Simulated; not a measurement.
# CO on a Ir(111) slab cut from the Fm-3m phase: a line through an energy map, part 4 of 4

Aim: follow the energy of CO on a Ir(111) slab cut from the Fm-3m phase (12 atoms of substrate and one adsorbate in a 2 × 2 cell) along one coordinate, height of C13 above the plane of Ir9, with the other held at tilt of the C13-O14 axis from the surface normal = 45°.

DFT PBE, scalar-relativistic, plane waves, PAW. Earlier steps stand in the parts before.

## Step 7: Grid point (45°, 3.43 Å)

The input, input.yaml:

```yaml
crystal:
  lattice:
    - [5.4735201746, 0.0, 0.0]
    - [-2.7367600873, 4.7402075193, 0.0]
    - [0.0, 0.0, 22.3425801345]
  atoms:
    - { symbol: Ir, position: [0.3333333333, 0.1666666667, 0.1790303526] }
    - { symbol: Ir, position: [0.3333333333, 0.6666666667, 0.1790303526] }
    - { symbol: Ir, position: [0.8333333333, 0.1666666667, 0.1790303526] }
    - { symbol: Ir, position: [0.8333333333, 0.6666666667, 0.1790303526] }
    - { symbol: Ir, position: [0.1666666667, 0.3333333333, 0.2762134047] }
    - { symbol: Ir, position: [0.1666666667, 0.8333333333, 0.2762134047] }
    - { symbol: Ir, position: [0.6666666667, 0.3333333333, 0.2762134047] }
    - { symbol: Ir, position: [0.6666666667, 0.8333333333, 0.2762134047] }
    - { symbol: Ir, position: [0.0, 0.0, 0.3733937658] }
    - { symbol: Ir, position: [0.0, 0.5, 0.3733937658] }
    - { symbol: Ir, position: [0.5, 0.0, 0.3733937658] }
    - { symbol: Ir, position: [0.5, 0.5, 0.3733937658] }
    - { symbol: C, position: [0.0, 0.0, 0.5269122932] }
    - { symbol: O, position: [0.0865198267, -0.0865198267, 0.5636244303] }
basis:
  ecutwfc: 420
kpoints:
  mp_grid: { grid: [6, 6, 1] }
hamiltonian:
  xc: pbe
  pseudopotentials: { kind: paw, paw: { folder: soft_1 } }
scf:
  occupations: { method: gaussian, width: 0.1 }
output:
  forces: true
  eigenvalues: true
efield:
  axis: 3
  dipole_correction: true
  ramp_width: 0.04
```

Started as:

```sh
$ dft run input.yaml --threads 4 --pin off --max-ram 12288MiB --backend cpu --events-out ev --progress --plain --runs-dir out
```

Log:

```text
Warning: RAYON_NUM_THREADS=4 ignored (pool sized by the plan → 4); use --threads N
Engine: dft, aarch64-unknown-linux-gnu
Pseudopotentials: kind: paw
Pseudopotential: Ir, paw, valence charge 17, recommended cutoff 420 eV (normal), <dir>
Pseudopotential: C, paw, valence charge 4, recommended cutoff 420 eV (normal), <dir>
Pseudopotential: O, paw, valence charge 6, recommended cutoff 420 eV (normal), <dir>
Functional definition: PBE
  parameter kappa = 0.804
  parameter beta = 0.06672455060314922
  exchange = pbe_x(kappa = kappa, mu = beta*pi^2/3)
  correlation = pbe_c(beta = beta)
Crystal: 14 atoms, lattice volume = 579.692 Å³
Basis set: ecut = 420 eV, 11277 PW (Γ), exchange–correlation on 80×80×300 points (8 copies of the dense FFT grid, shifted against one another)
Bands: 129, of which v1, the nominal top of the filled ones, is band 107 counted from 1 (106 counted from 0)
Symmetry: 2 space group operations
Space group: Cm (ITA 8), of the structure as read, at distance tolerance 8.3e-5 Å
k-points: 13 of 36 (time reversal used)
Non-local potential: Ir, projectors of the file, l = 0: 3, l = 1: 2, l = 2: 2, l = 3: 1
Non-local potential: C, projectors of the file, l = 0: 2, l = 1: 2, l = 2: 1
Non-local potential: O, projectors of the file, l = 0: 2, l = 1: 2, l = 2: 1
PAW form: soft (Blöchl's): semilocal exchange-correlation on the pseudo side does not see the compensation charge
PAW one-centre angular grid: Ir, 590 points (default); XC on 64 Gauss nodes
PAW one-centre angular grid: C, 110 points (default); XC on 64 Gauss nodes
PAW one-centre angular grid: O, 110 points (default); XC on 64 Gauss nodes
Initial wavefunctions: pseudopotential atomic-orbital guess
Functional: x = pbe(κ = 0.804, μ = 0.2195149727645171), c = pbe(β = 0.06672455060314922)
SCF iter   1: F=—  HF=-144053.416363 eV  |F-HF|=—  |Δ(HF+E_count)|=         —  Δρ=3.68e-2  dr2=8.62e0  ethr=3.10e-3  p=0.000 e·Å  D=1.09e-7 V/Å  ΔV_dip=-0.00 eV  dr2_dipole=1.53e-3  V_vac-E_F(+/−)=6.50/6.50 eV  ⟨swp⟩=7.9  Hψ=7745  notcnv=0  defer=22
efield: sawtooth ramp at fractional position 0.8513 (placed from the atoms, in the widest stretch of the axis that holds none; the zero of the levels goes with the place), width 0.0400; the density the first Hamiltonian is built on has a dipole p = 0.000 e·Å; the dipole correction subtracts the counter field D = 1.09e-7 V/Å, which shifts the + side's vacuum level by -0.00 eV against the − side's; the planar-averaged density in the ramp window peaks in size at 1.4e-6 e/Å³
preconditioner: auto → LDOS  [insulator: Δε(μ)=0.131 eV  Ē_g=6.593 eV  σ=0.100 eV  W_gap=0.56  n_scr=100 (ndim 8)  ℏωp=16.8 eV  f_vac=0.581  D(μ)=12.78/eV (n_scr^D=80)  ε∞_Penn≈7.5  β→1.0]
SCF iter   2: F=—  HF=-144055.313217 eV  |F-HF|=—  |Δ(HF+E_count)|=    1.90e0  Δρ=5.15e-2  dr2=1.90e1  ethr=3.10e-3  p=-0.008 e·Å  D=-2.52e-3 V/Å  ΔV_dip=0.06 eV  dr2_dipole=5.53e-2  V_vac-E_F(+/−)=5.14/5.09 eV  ⟨swp⟩=3.3  Hψ=4219  notcnv=0  defer=137
SCF iter   3: F=—  HF=-144051.197404 eV  |F-HF|=—  |Δ(HF+E_count)|=    4.12e0  Δρ=8.44e-3  dr2=5.88e-1  ethr=3.10e-3  p=0.079 e·Å  D=2.48e-2 V/Å  ΔV_dip=-0.55 eV  dr2_dipole=2.44e-3  V_vac-E_F(+/−)=5.00/5.55 eV  ⟨swp⟩=3.2  Hψ=3612  notcnv=0  defer=133
SCF iter   4: F=—  HF=-144051.118968 eV  |F-HF|=—  |Δ(HF+E_count)|=   7.84e-2  Δρ=4.84e-3  dr2=1.54e-1  ethr=2.75e-4  p=0.022 e·Å  D=6.74e-3 V/Å  ΔV_dip=-0.15 eV  dr2_dipole=6.02e-4  V_vac-E_F(+/−)=5.44/5.59 eV  ⟨swp⟩=2.3  Hψ=3429  notcnv=0  defer=139
SCF iter   5: F=—  HF=-144051.095231 eV  |F-HF|=—  |Δ(HF+E_count)|=   2.37e-2  Δρ=1.39e-3  dr2=1.40e-2  ethr=7.19e-5  p=0.019 e·Å  D=6.02e-3 V/Å  ΔV_dip=-0.13 eV  dr2_dipole=1.65e-4  V_vac-E_F(+/−)=5.33/5.46 eV  ⟨swp⟩=2.9  Hψ=2319  notcnv=0  defer=139
SCF iter   6: F=—  HF=-144051.094595 eV  |F-HF|=—  |Δ(HF+E_count)|=   6.35e-4  Δρ=4.21e-4  dr2=2.50e-3  ethr=6.55e-6  p=0.026 e·Å  D=7.97e-3 V/Å  ΔV_dip=-0.18 eV  dr2_dipole=2.05e-5  V_vac-E_F(+/−)=5.22/5.40 eV  ⟨swp⟩=2.3  Hψ=2523  notcnv=0  defer=139
SCF iter   7: F=—  HF=-144051.094860 eV  |F-HF|=—  |Δ(HF+E_count)|=   2.64e-4  Δρ=9.58e-5  dr2=1.80e-4  ethr=1.17e-6  p=0.027 e·Å  D=8.51e-3 V/Å  ΔV_dip=-0.19 eV  dr2_dipole=4.38e-7  V_vac-E_F(+/−)=5.17/5.36 eV  ⟨swp⟩=2.5  Hψ=2462  notcnv=0  defer=139
SCF iter   8: F=—  HF=-144051.094877 eV  |F-HF|=—  |Δ(HF+E_count)|=   1.68e-5  Δρ=3.72e-5  dr2=2.51e-5  ethr=8.43e-8  p=0.027 e·Å  D=8.57e-3 V/Å  ΔV_dip=-0.19 eV  dr2_dipole=6.52e-8  V_vac-E_F(+/−)=5.16/5.35 eV  ⟨swp⟩=3.0  Hψ=3042  notcnv=0  defer=139
SCF iter   9: F=—  HF=-144051.095376 eV  |F-HF|=—  |Δ(HF+E_count)|=   5.00e-4  Δρ=1.68e-5  dr2=2.49e-6  ethr=1.17e-8  p=0.027 e·Å  D=8.55e-3 V/Å  ΔV_dip=-0.19 eV  dr2_dipole=1.78e-8  V_vac-E_F(+/−)=5.15/5.35 eV  ⟨swp⟩=2.5  Hψ=2460  notcnv=0  defer=139
SCF iter  10: F=—  HF=-144051.095378 eV  |F-HF|=—  |Δ(HF+E_count)|=   1.44e-6  Δρ=5.84e-6  dr2=1.60e-7  ethr=1.16e-9  p=0.027 e·Å  D=8.51e-3 V/Å  ΔV_dip=-0.19 eV  dr2_dipole=7.97e-10  V_vac-E_F(+/−)=5.15/5.34 eV  ⟨swp⟩=2.5  Hψ=2503  notcnv=0  defer=139
SCF iter  11: F=-144051.095378 eV  HF=-144051.095378 eV  |F-HF|=5.68e-8  |Δ(HF+E_count)|=   6.91e-7  Δρ=2.20e-6  dr2=3.24e-8  ethr=4.67e-11  p=0.027 e·Å  D=8.50e-3 V/Å  ΔV_dip=-0.19 eV  dr2_dipole=2.88e-10  V_vac-E_F(+/−)=5.15/5.34 eV  ⟨swp⟩=15.1  Hψ=8196  notcnv=0
SCF 1 converged in 11 iterations: F = -144051.095378 eV  dr2 = 3.24e-8
SCF converged after 11 iterations
Free energy (F): -144051.095378 eV
Harris-Foulkes:  -144051.095378 eV  (|F-HF|=5.68e-8)
Internal energy: -144051.013961 eV  (E = F + TS)
E sigma→0 (E₀):  -144051.054670 eV
Entropy (-TS):   -0.081418 eV (-5.816 meV/atom)
Fermi energy:    4.190615 eV
Dipole field:    D = 0.008486 V/Å  (p = 0.027186 e·Å, saw-weighted, corrected)
Work function:   Φ+ = 5.1548 eV   Φ− = 5.3444 eV
Levels:          The Fermi level and band energies are counted from a zero that moves with the ramp; work functions are not
--- Per-component energies (eV) ---
  E_band       = -5371.205905
  E_kinetic    = 6701.140876
  E_local      = -286637.459167  (includes V_loc(G=0)·N_el)
  E_nonlocal   = 2359.589448
  E_hartree    = 139411.573491
  E_xc         = -2863.184990
  E_vxc        = -3204.103937  (∫ρ·V_xc dr)
  E_paw        = -111443.583240  (= ΣΔE_a)
  E_vpaw       = -3416.859993  (= ΣTr[D̂ρ^β])
  E_aug_tail   = 0.005038  (compensation charges beyond the density's cutoff)
  E_efield     = 0.000115  (sawtooth field / dipole correction)
  E_vefield    = 3.342416  (∫n·V_field dr)
  E_ewald      = 108420.904467
  E_smearing   = -0.081418  (= −TS)
  E_closure    = -0.000000  (closes the sum)
  Σ components = -144051.095378   (vs F -144051.095378, Δ=0.00e0)
--- Forces (eV/Å), atoms counted from 1 ---
  atom   1  Ir    -0.00018679    -0.00680511     0.00597661
  atom   2  Ir    -0.00926187     0.00534734    -0.00232425
  atom   3  Ir     0.00280913    -0.00162185     0.00349506
  atom   4  Ir     0.00580001     0.00356432     0.00597661
  atom   5  Ir     0.00139590     0.01164897    -0.01637223
  atom   6  Ir     0.00125455    -0.00072432    -0.00802171
  atom   7  Ir     0.00014267    -0.00008237     0.00453279
  atom   8  Ir    -0.00939035    -0.00703337    -0.01637223
  atom   9  Ir    -0.00268062     0.00154766     0.11980289
  atom  10  Ir    -0.00940979    -0.00392806    -0.02443342
  atom  11  Ir    -0.00130309     0.01011314    -0.02443342
  atom  12  Ir     0.00585741    -0.00338178    -0.02285642
  atom  13  C      1.51281912    -0.87342653     1.72043136
  atom  14  O     -1.49782867     0.86477179    -1.74531080
  max |Σ_I F_I| component: 9.09e-5 eV/Å
--- Band table (eV; the first three rows and the last of 13) ---
  k-point 0: bands = ["-88.8360", "-88.8001", "-88.7935", "-88.7917", "-88.2032", "-88.2015", "-88.1691", "-88.1654", "-88.1638", "-88.1600", "-88.1545", "-88.1535", "-45.9341", "-45.9318", "-45.9299", "-45.8116", "-45.7123", "-45.7054", "-45.7043", "-45.4946", "-45.4942", "-45.4906", "-45.3526", "-45.3523", "-45.2905", "-45.2903", "-45.2893", "-45.2177", "-45.2165", "-45.2154", "-44.9822", "-44.9170", "-44.9052", "-44.9031", "-44.8789", "-44.8780", "-44.8758", "-44.8693", "-44.8689", "-44.8682", "-44.8628", "-44.8605", "-44.8590", "-44.8566", "-44.7429", "-44.7428", "-44.7386", "-44.7385", "-19.5594", "-5.9048", "-4.8200", "-3.7823", "-3.4630", "-3.2173", "-3.2165", "-3.2158", "-2.8689", "-2.8669", "-2.8665", "-2.3413", "-2.3407", "-2.3398", "-2.2470", "-2.2400", "-1.8916", "-1.8914", "-1.8912", "-0.4062", "-0.4052", "-0.4037", "-0.0348", "0.3326", "0.3331", "0.3335", "0.3942", "0.3943", "0.5646", "0.8050", "0.8199", "0.8211", "0.8222", "0.9197", "0.9198", "1.3712", "1.3713", "1.5168", "1.5180", "1.5235", "2.9560", "2.9567", "2.9608", "3.0398", "3.0411", "3.0463", "3.0851", "3.0852", "3.1498", "3.8252", "3.8253", "4.5373", "4.5517", "4.5520", "4.6364", "4.7064", "4.7070", "4.7082", "4.9110", "4.9110", "5.0629", "5.0632", "5.0649", "5.1561", "5.1610", "5.1707", "5.6662", "5.6666", "5.6685", "5.7573", "5.7574", "5.7592", "6.9125", "7.0365", "7.3624", "7.3671", "7.4658", "7.6297", "7.6370", "7.6585", "8.8419"]
  k-point 1: bands = ["-88.8334", "-88.8011", "-88.7949", "-88.7920", "-88.2010", "-88.1990", "-88.1696", "-88.1671", "-88.1639", "-88.1608", "-88.1560", "-88.1537", "-45.9130", "-45.9097", "-45.8951", "-45.8027", "-45.7118", "-45.7043", "-45.7007", "-45.5182", "-45.5155", "-45.4839", "-45.3953", "-45.3621", "-45.2699", "-45.2688", "-45.2543", "-45.2037", "-45.2019", "-45.1920", "-44.9724", "-44.9150", "-44.9037", "-44.9015", "-44.8984", "-44.8962", "-44.8890", "-44.8848", "-44.8712", "-44.8677", "-44.8632", "-44.8609", "-44.8586", "-44.8576", "-44.7776", "-44.7749", "-44.7519", "-44.7472", "-19.5593", "-5.6430", "-4.8206", "-3.5205", "-3.2094", "-3.1945", "-3.0004", "-2.9994", "-2.7639", "-2.7024", "-2.7003", "-2.2725", "-2.2489", "-2.2462", "-2.2105", "-2.2098", "-1.7723", "-1.6332", "-1.6330", "-0.4179", "-0.4163", "-0.3400", "-0.0687", "0.1244", "0.4188", "0.4294", "0.4302", "0.4428", "0.5399", "0.5736", "0.5785", "0.5944", "0.8865", "1.0526", "1.1334", "1.2796", "1.2997", "1.4615", "1.4629", "1.5858", "2.5241", "2.5774", "2.5794", "2.6843", "2.9454", "2.9477", "2.9532", "2.9838", "3.0426", "3.5776", "3.7490", "3.7521", "3.8520", "3.9664", "4.3894", "4.3917", "4.4615", "4.4979", "4.5330", "4.6024", "4.6057", "4.7410", "4.7451", "4.8494", "4.9265", "5.3093", "5.3352", "5.3358", "5.4282", "5.4813", "6.2012", "6.5023", "6.5196", "6.9530", "7.0788", "7.3806", "7.3939", "8.1348", "8.6556", "8.7060", "9.0215"]
  k-point 2: bands = ["-88.8265", "-88.8060", "-88.7968", "-88.7921", "-88.1959", "-88.1922", "-88.1733", "-88.1713", "-88.1641", "-88.1614", "-88.1593", "-88.1537", "-45.8626", "-45.8583", "-45.7945", "-45.7789", "-45.7224", "-45.6984", "-45.6932", "-45.5750", "-45.5713", "-45.5071", "-45.4585", "-45.3880", "-45.2211", "-45.2191", "-45.1676", "-45.1654", "-45.1559", "-45.1179", "-44.9521", "-44.9469", "-44.9440", "-44.9432", "-44.9378", "-44.9125", "-44.8985", "-44.8902", "-44.8881", "-44.8784", "-44.8746", "-44.8652", "-44.8635", "-44.8444", "-44.8437", "-44.8353", "-44.7765", "-44.7709", "-19.5592", "-4.9256", "-4.8201", "-3.3336", "-2.8625", "-2.5524", "-2.5115", "-2.4450", "-2.4449", "-2.3162", "-2.3115", "-2.2608", "-2.2454", "-2.0703", "-1.8323", "-1.8320", "-1.4364", "-0.9878", "-0.9875", "-0.5303", "-0.4884", "-0.4875", "-0.2791", "-0.1333", "-0.0567", "-0.0228", "0.0895", "0.4316", "0.4681", "0.7633", "0.7636", "0.9958", "1.0348", "1.0588", "1.1021", "1.1649", "1.1664", "1.2934", "1.3722", "1.8096", "1.9381", "1.9498", "1.9602", "2.2048", "2.2163", "2.2176", "2.2812", "2.5094", "2.6013", "2.6026", "2.7872", "2.9334", "3.3955", "3.4870", "3.5190", "3.5197", "3.8385", "3.8527", "3.9983", "4.0030", "4.2434", "4.2572", "4.4221", "4.6297", "4.6355", "4.9679", "5.0975", "5.2354", "5.2365", "5.4568", "6.8163", "6.9624", "7.0636", "7.0811", "7.4048", "7.7636", "7.7980", "7.8969", "9.4557", "9.5717", "9.6036"]
  k-point 12: bands = ["-88.8190", "-88.8136", "-88.7954", "-88.7935", "-88.1924", "-88.1847", "-88.1803", "-88.1738", "-88.1654", "-88.1607", "-88.1595", "-88.1545", "-45.8261", "-45.8248", "-45.7509", "-45.7463", "-45.6941", "-45.6904", "-45.6559", "-45.6511", "-45.6119", "-45.6087", "-45.4237", "-45.4224", "-45.1892", "-45.1874", "-45.1398", "-45.1382", "-45.0240", "-45.0174", "-45.0088", "-45.0027", "-44.9806", "-44.9795", "-44.9720", "-44.9680", "-44.9307", "-44.9187", "-44.8879", "-44.8829", "-44.8777", "-44.8702", "-44.8634", "-44.8617", "-44.8122", "-44.8102", "-44.8041", "-44.8007", "-19.5590", "-4.8303", "-3.9923", "-3.9910", "-2.3948", "-2.3861", "-2.2618", "-2.2507", "-2.0612", "-2.0606", "-2.0601", "-2.0598", "-1.9593", "-1.9564", "-1.4222", "-1.4219", "-0.9762", "-0.9754", "-0.8719", "-0.8711", "-0.6252", "-0.6161", "-0.5465", "-0.5369", "0.0259", "0.0274", "0.0691", "0.5693", "0.5723", "0.8591", "0.8618", "0.9270", "0.9283", "1.0155", "1.0202", "1.2371", "1.2377", "1.2542", "1.2895", "1.3484", "1.3489", "1.3666", "1.3668", "1.5278", "1.5552", "2.0928", "2.0949", "2.5373", "2.5653", "2.6746", "2.6780", "2.8710", "2.8743", "3.1345", "3.1381", "3.3229", "3.3235", "3.7275", "3.7661", "3.7745", "3.7931", "3.8890", "3.8932", "4.6295", "4.6324", "5.0162", "5.0181", "5.2646", "5.2661", "6.2696", "6.3852", "7.0313", "7.2015", "7.2048", "7.2308", "7.9589", "7.9844", "9.0774", "9.2854", "9.7674", "9.7705"]
```

Run time: 50 s. Hardware: 4 threads of Arm Neoverse N1, shared host; peak memory 1.9 GiB.

Read from this run: work function 5.15 eV (top face), 5.34 eV (bottom face); dipole along +c 0.027 e·Å per cell.

## Step 8: Results

What follows sums up all 4 parts.

| height of C13 above the plane of Ir9 (Å) | step | energy (eV) | slope (eV per Å) | work function of the top face (eV) | dipole moment (e·Å) |
| --- | --- | --- | --- | --- | --- |
| 1.88 | 3 | 0.00 | −1.41 | 5.29 | 0.014 |
| 2.10 | 4 | 0.06 | 1.30 | 5.02 | 0.049 |
| 2.32 | 5 | 0.38 | 1.38 | 4.91 | 0.065 |
| 2.58 | 6 | 0.66 | 0.77 | 4.91 | 0.064 |
| 2.93 | – | 0.82 | 0.23 | 5.02 | 0.048 |
| 3.43 | 7 | 0.87 | 0.02 | 5.15 | 0.027 |

Energies count from the lowest point of the line. Rows without a step come from runs not printed here or follow by symmetry. Slopes come from the forces (and the stress, where the cell changes), not from differences of energies.

The lowest point computed is at the end of the line, 1.88 Å, but the slope there points inward, so the minimum lies between it and the next point. The highest point computed, at 3.43 Å, lies 0.87 eV above the lowest. This is one cut through a surface in two coordinates; the map's lowest point lies off it. Spin-orbit coupling is left out for Ir. The final runs have no spin polarisation, so a magnetic state may lie lower.
